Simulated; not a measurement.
# [In(OH)4]- (InH4O4−): a spread of methods and bases

How do the results and run time of [In(OH)4]- (InH4O4−) respond when the settings are drawn wide?

The runs use an electronic-structure code, Gaussian basis; the settings change from run to run.

1 further run of the same task is left out (set aside as unsound or not needed). Runs told in other sessions of the task aren't counted.

### Step 1. The molecule

The structure was relaxed beforehand with PBE0-D4/def2-SVPD. In takes a core potential in def2 sets; no spin-orbit term is included.

9 atoms, charge -1, spin multiplicity 1.

Atoms are counted from 1 here; the program's logs count them from 0.

Bond lengths: In1–O2 2.071 Å, In1–O4 2.071 Å, In1–O6 2.071 Å, In1–O8 2.071 Å, O2–H3 0.961 Å, O4–H5 0.961 Å, O6–H7 0.961 Å, O8–H9 0.961 Å. Angles: O2–In1–O4 105.6°, O2–In1–O6 105.7°, O2–In1–O8 117.4°, O4–In1–O6 117.5°, O4–In1–O8 105.7°, O6–In1–O8 105.6°, In1–O2–H3 107.8°, In1–O4–H5 107.7°, In1–O6–H7 107.7°, In1–O8–H9 107.8°.

### Step 2. PBE0-DH/def2-TZVP

Input file in.yaml:

```yaml
crystal:
  periodic: [false, false, false]
  atoms:
    - {symbol: In, position_ang: [0.000477, 0.000814, -0.000645]}
    - {symbol: O, position_ang: [-0.018686, 0.156812, 2.064848]}
    - {symbol: H, position_ang: [-0.651069, 0.840776, 2.302073]}
    - {symbol: O, position_ang: [1.999539, -0.107984, -0.532194]}
    - {symbol: H, position_ang: [2.521724, 0.093684, 0.249159]}
    - {symbol: O, position_ang: [-1.085829, 1.622282, -0.694454]}
    - {symbol: H, position_ang: [-1.677248, 1.305652, -1.382794]}
    - {symbol: O, position_ang: [-0.893557, -1.668618, -0.840107]}
    - {symbol: H, position_ang: [-0.195351, -2.243418, -1.165865]}
basis:
  gaussian: {orbitals: def2-TZVP}
total_charge: -1
hamiltonian: {xc: {name: PBE0-DH}}
```

On the command line:

```sh
$ dft run in.yaml --threads 4 --pin off --events-out ev --progress --plain --max-ram 3916MiB
```

The log of the run:

```text
Functional definition: PBE0-DH
  name "PBE0-DH"
  cite "Brémond & Adamo, J. Chem. Phys. 135, 024106 (2011) doi:10.1063/1.3604569"
  cite "Perdew, Burke & Ernzerhof, Phys. Rev. Lett. 77, 3865 (1996) doi:10.1103/PhysRevLett.77.3865"
  parameter a = 1/2
  parameter c = 1/8
  exchange = (1 - a)*pbe_x + a*exact_x
  correlation = (1 - c)*pbe_c + c*(mp2_os + mp2_ss)
1499 factors; integrals over basis functions are off by at most 1.2e-3 eV
mean field evaluation 1: about -13411.2589 eV, gradient 6.4e1 eV
mean field evaluation 2: about -13411.4444 eV, gradient 6.5e1 eV
mean field evaluation 4: about -13418.4007 eV, gradient 1.9e0 eV
mean field evaluation 8: about -13418.4325 eV, gradient 9.1e-2 eV
mean field evaluation 16: about -13418.4326 eV, gradient 9.3e-5 eV
mean field -13418.43257896 eV, -493.1183019366 hartree, gradient 2.6e-6 eV, S^2 0.000000; 0 other end points of the search recorded, 0 dependent functions left out
8 core orbitals not correlated: weight in the atoms' cores, before any rotation towards them, 1.000 or more for the frozen orbitals, at most 0.000 for the correlated occupied ones
reference -13418.43261827 eV, -493.1183033811 hartree; 21, 21 occupied and 169, 169 virtual orbitals, 1499 factors
second order -42.36056904 eV of doubles, -0.00000000 eV of singles
Total energy: -13423.72768940 eV, -493.3128936560 hartree
```

Wall time 4.8 s (4 threads of Arm Neoverse V1, shared host).

### Step 3. wB97X-V/def2-SVP

Set apart from the defaults: high accuracy.

in.yaml: that of step 2 with these lines changed.

```diff
@@ -13,4 +13,7 @@
 basis:
-  gaussian: {orbitals: def2-TZVP}
+  gaussian: {orbitals: def2-SVP}
 total_charge: -1
-hamiltonian: {xc: {name: PBE0-DH}}
+hamiltonian: {xc: {name: wB97X-V}}
+accuracy: high
+scf: {omitted_lower_state_checks: [starts]}
+output: {forces: true}
```

Same command.

The log of the run, cut to the lines that bear on the results:

```text
Functional definition: wB97X-V
  name "wB97X-V"
  cite "Mardirossian & Head-Gordon, Phys. Chem. Chem. Phys. 16, 9904 (2014) doi:10.1039/C3CP54374A"
  cite "Becke, J. Chem. Phys. 107, 8554 (1997) doi:10.1063/1.475007"
  cite "Vydrov & Van Voorhis, J. Chem. Phys. 133, 244103 (2010) doi:10.1063/1.3521275"
[...]
      + integral(e_c_pw_opposite_spin*poly(b97_u_opposite, cos0, cos1)) + vv10(b, c)
[...]
2340 factors; integrals over basis functions are off by at most 2.0e-8 eV
421 factors; integrals over basis functions are off by at most 2.3e-9 eV
[...]
mean field -13420.00870850 eV, -493.1762236289 hartree, gradient 5.1e-8 eV, S^2 0.000000; 0 other end points of the search recorded, 0 dependent functions left out
[...]
reference -13420.00870825 eV, -493.1762236196 hartree; 29, 29 occupied and 73, 73 virtual orbitals, 2340 factors
Total energy: -13420.00870825 eV, -493.1762236196 hartree
Atom 0 at     0.000477     0.000814    -0.000645 Å, force    -0.000538    -0.001161     0.000877 eV/Å
Atom 1 at    -0.018686     0.156812     2.064848 Å, force     0.168216    -0.221362    -0.285833 eV/Å
Atom 2 at    -0.651069     0.840776     2.302073 Å, force    -0.149827     0.134152    -0.040468 eV/Å
Atom 3 at     1.999539    -0.107984    -0.532194 Å, force    -0.362951    -0.030028    -0.171510 eV/Å
Atom 4 at     2.521724     0.093684     0.249159 Å, force     0.028300     0.064902     0.196402 eV/Å
Atom 5 at    -1.085829     1.622282    -0.694454 Å, force     0.297360    -0.078794     0.260060 eV/Å
Atom 6 at    -1.677248     1.305652    -1.382794 Å, force    -0.074640    -0.141360    -0.134904 eV/Å
Atom 7 at    -0.893557    -1.668618    -0.840107 Å, force    -0.101202     0.331772     0.196145 eV/Å
Atom 8 at    -0.195351    -2.243418    -1.165865 Å, force     0.195282    -0.058120    -0.020768 eV/Å
Dipole moment:    -0.000754    -0.001260     0.000941 e Å
Checks for a lower state left out: starts
```

Wall time 31 s (4 threads of Arm Neoverse V1, shared host); peak memory 0.67 GiB.

Largest force 0.403 eV/Å.

### Step 4. revPBE/def2-SVP

Set apart from the defaults: atoms shaken by 0.03 Å, finite nuclei, D3(BJ) dispersion.

Input file in.yaml:

```yaml
crystal:
  periodic: [false, false, false]
  atoms:
    - {symbol: In, position_ang: [-0.030821, -0.046219, -0.013882]}
    - {symbol: O, position_ang: [-0.028138, 0.186481, 2.039710]}
    - {symbol: H, position_ang: [-0.623270, 0.839784, 2.336917]}
    - {symbol: O, position_ang: [1.998827, -0.120581, -0.478968]}
    - {symbol: H, position_ang: [2.517988, 0.100389, 0.300360]}
    - {symbol: O, position_ang: [-1.057170, 1.619810, -0.659265]}
    - {symbol: H, position_ang: [-1.657172, 1.313683, -1.330265]}
    - {symbol: O, position_ang: [-0.875310, -1.688563, -0.893570]}
    - {symbol: H, position_ang: [-0.214734, -2.239419, -1.108017]}
basis:
  gaussian: {orbitals: def2-SVP, nuclear_model: gaussian}
total_charge: -1
hamiltonian: {xc: {name: revPBE}, dispersion: d3bj}
scf: {omitted_lower_state_checks: [starts]}
```

Launched as before.

The log of the run:

```text
Functional definition: revPBE
  name "revPBE"
  cite "Zhang & Yang, Phys. Rev. Lett. 80, 890 (1998) doi:10.1103/PhysRevLett.80.890"
  cite "Perdew, Burke & Ernzerhof, Phys. Rev. Lett. 77, 3865 (1996) doi:10.1103/PhysRevLett.77.3865"
  parameter kappa = 1.245
  parameter beta = 0.06672455060314922
  exchange = pbe_x(kappa = kappa, mu = beta*pi^2/3)
  correlation = pbe_c(beta = beta)
these checks for a lower state are left out or cut short: starts
1120 factors; their error is unknown
mean field evaluation 1: about -13410.5131 eV, gradient 7.8e1 eV
mean field evaluation 2: about -13359.5735 eV, gradient 1.7e2 eV
mean field evaluation 4: about -13421.5506 eV, gradient 7.9e0 eV
mean field evaluation 8: about -13421.6729 eV, gradient 2.4e-1 eV
mean field evaluation 16: about -13421.6476 eV, gradient 2.6e-5 eV
mean field -13421.64762616 eV, -493.2364527421 hartree, gradient 2.6e-5 eV, S^2 0.000000; 0 other end points of the search recorded, 0 dependent functions left out
reference -13421.64769644 eV, -493.2364553248 hartree; 29, 29 occupied and 73, 73 virtual orbitals, 1120 factors
Total energy: -13421.96455056 eV, -493.2480994986 hartree
Checks for a lower state left out: starts
```

It took 0.86 s on 4 threads of Arm Neoverse V1, shared host.

### Step 5. PBE/def2-SVP

Set apart from the defaults: D4 dispersion.

Input file in.yaml:

```yaml
crystal:
  periodic: [false, false, false]
  atoms:
    - {symbol: In, position_ang: [0.000477, 0.000814, -0.000645]}
    - {symbol: O, position_ang: [-0.018686, 0.156812, 2.064848]}
    - {symbol: H, position_ang: [-0.651069, 0.840776, 2.302073]}
    - {symbol: O, position_ang: [1.999539, -0.107984, -0.532194]}
    - {symbol: H, position_ang: [2.521724, 0.093684, 0.249159]}
    - {symbol: O, position_ang: [-1.085829, 1.622282, -0.694454]}
    - {symbol: H, position_ang: [-1.677248, 1.305652, -1.382794]}
    - {symbol: O, position_ang: [-0.893557, -1.668618, -0.840107]}
    - {symbol: H, position_ang: [-0.195351, -2.243418, -1.165865]}
basis:
  gaussian: {orbitals: def2-SVP}
total_charge: -1
hamiltonian: {xc: {name: PBE}, dispersion: d4}
scf: {omitted_lower_state_checks: [starts]}
output: {forces: true}
```

Launched as before.

The log of the run, cut to the lines that bear on the results:

```text
Functional definition: PBE
  name "PBE"
  cite "Perdew, Burke & Ernzerhof, Phys. Rev. Lett. 77, 3865 (1996) doi:10.1103/PhysRevLett.77.3865"
  parent pbe
[...]
1120 factors; their error is unknown
[...]
mean field -13414.77662117 eV, -492.9839479659 hartree, gradient 2.4e-5 eV, S^2 0.000000; 0 other end points of the search recorded, 0 dependent functions left out
[...]
reference -13414.77667788 eV, -492.9839500498 hartree; 29, 29 occupied and 73, 73 virtual orbitals, 1120 factors
Total energy: -13414.94535093 eV, -492.9901486701 hartree
Atom 0 at     0.000477     0.000814    -0.000645 Å, force    -0.000636    -0.001327     0.000977 eV/Å
Atom 1 at    -0.018686     0.156812     2.064848 Å, force     0.543912    -0.587183     0.162716 eV/Å
Atom 2 at    -0.651069     0.840776     2.302073 Å, force    -0.504120     0.513752     0.011021 eV/Å
Atom 3 at     1.999539    -0.107984    -0.532194 Å, force    -0.104567    -0.183474    -0.792946 eV/Å
Atom 4 at     2.521724     0.093684     0.249159 Å, force     0.242848     0.181546     0.657365 eV/Å
Atom 5 at    -1.085829     1.622282    -0.694454 Å, force     0.341048     0.575409     0.475944 eV/Å
Atom 6 at    -1.677248     1.305652    -1.382794 Å, force    -0.365133    -0.384004    -0.493870 eV/Å
Atom 7 at    -0.893557    -1.668618    -0.840107 Å, force    -0.777063     0.200109     0.150668 eV/Å
Atom 8 at    -0.195351    -2.243418    -1.165865 Å, force     0.623712    -0.314827    -0.171875 eV/Å
Dipole moment:    -0.000719    -0.001201     0.000901 e Å
Checks for a lower state left out: starts
```

Run time: 1.1 s. Hardware: 4 threads of Arm Neoverse V1, shared host.

Largest force 0.821 eV/Å.

### Step 6. All runs side by side

```csv
level,charge,multiplicity,geometry,functions,energy (eV),time
PBE0-DH/def2-TZVP,-1,1,relaxed,198,-13423.728,4.8 s
wB97X-V/def2-SVP,-1,1,relaxed,102,-13420.009,31 s
revPBE/def2-SVP,-1,1,shaken,102,-13421.965,0.86 s
PBE/def2-SVP,-1,1,relaxed,102,-13414.945,1.1 s
```

### Step 7. Summary of results

| quantity | value |
| --- | --- |
| runs | 4 |
| quickest | revPBE/def2-SVP, 0.86 s |
| slowest | wB97X-V/def2-SVP, 31 s |
| spread of total energies, same state and geometry | 8.8 eV |

In words: wB97X-V/def2-SVP took 36 times as long as revPBE/def2-SVP. The jobs differ in tasks and options as well as level. Total energies at one charge and spin differ by 9 eV between levels, so only differences within one level mean anything. At the PBE0-D4/def2-SVPD geometry and in the same state, the sound runs without point charges leave forces up to 0.82 eV/Å (PBE/def2-SVP).
